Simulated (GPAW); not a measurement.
TeAs, 2 atoms in the cell. Symmetry: Fm-3m, No. 225, cubic system. Conventional cell: a = 5.935 Å, b = 5.935 Å, c = 5.935 Å, α = 90.00°, β = 90.00°, γ = 90.00°. Te (site symmetry m-3m) is surrounded by 6 As at 2.97 Å. Around As (site symmetry m-3m) lie 6 Te at 2.97 Å. The cell comes from a database or a generator and needn't be the stable form of this composition.

| Property | Result |
| --- | --- |
| Program | GPAW 26.7.0 |
| Task | energy-loss spectrum |
| Functional | BLYP |
| Potentials or basis | PAW data sets generated in the run's folder for this functional |
| Cutoff | 500 eV |
| Basis | pw |
| k mesh | 6 × 6 × 6 |
| Occupations | fermi-dirac, width 0.05 eV |
| Spin | no spin polarisation |
| Kernel | RPA |
| Eta | 0.02 eV |
| Response ecut | 120 eV |
| Domega0 | 0.1 eV |
| eigensolver | davidson niter=2 |
| Maxiter | 60 |
| Response k mesh | 4 × 4 × 4 |
| Omega2 | 10 eV |
| Response bands | 62 |
| Q points | [[0.5, 0.5, 0.0], [0.75, 0.75, 0.0]] |

Potentials or basis: PAW data sets generated in the run's folder for this functional, pw.

Launch:

```console
$ gpaw-setup -f BLYP As Te
$ OMP_NUM_THREADS=1 python run.py
```

Hardware: 1 thread of Arm Neoverse V1, with other jobs on the host.

Task: Estimate the wall time of this run.

Result: It took 47 s on 1 thread of Arm Neoverse V1, on a shared host, peak memory 0.44 GiB. 
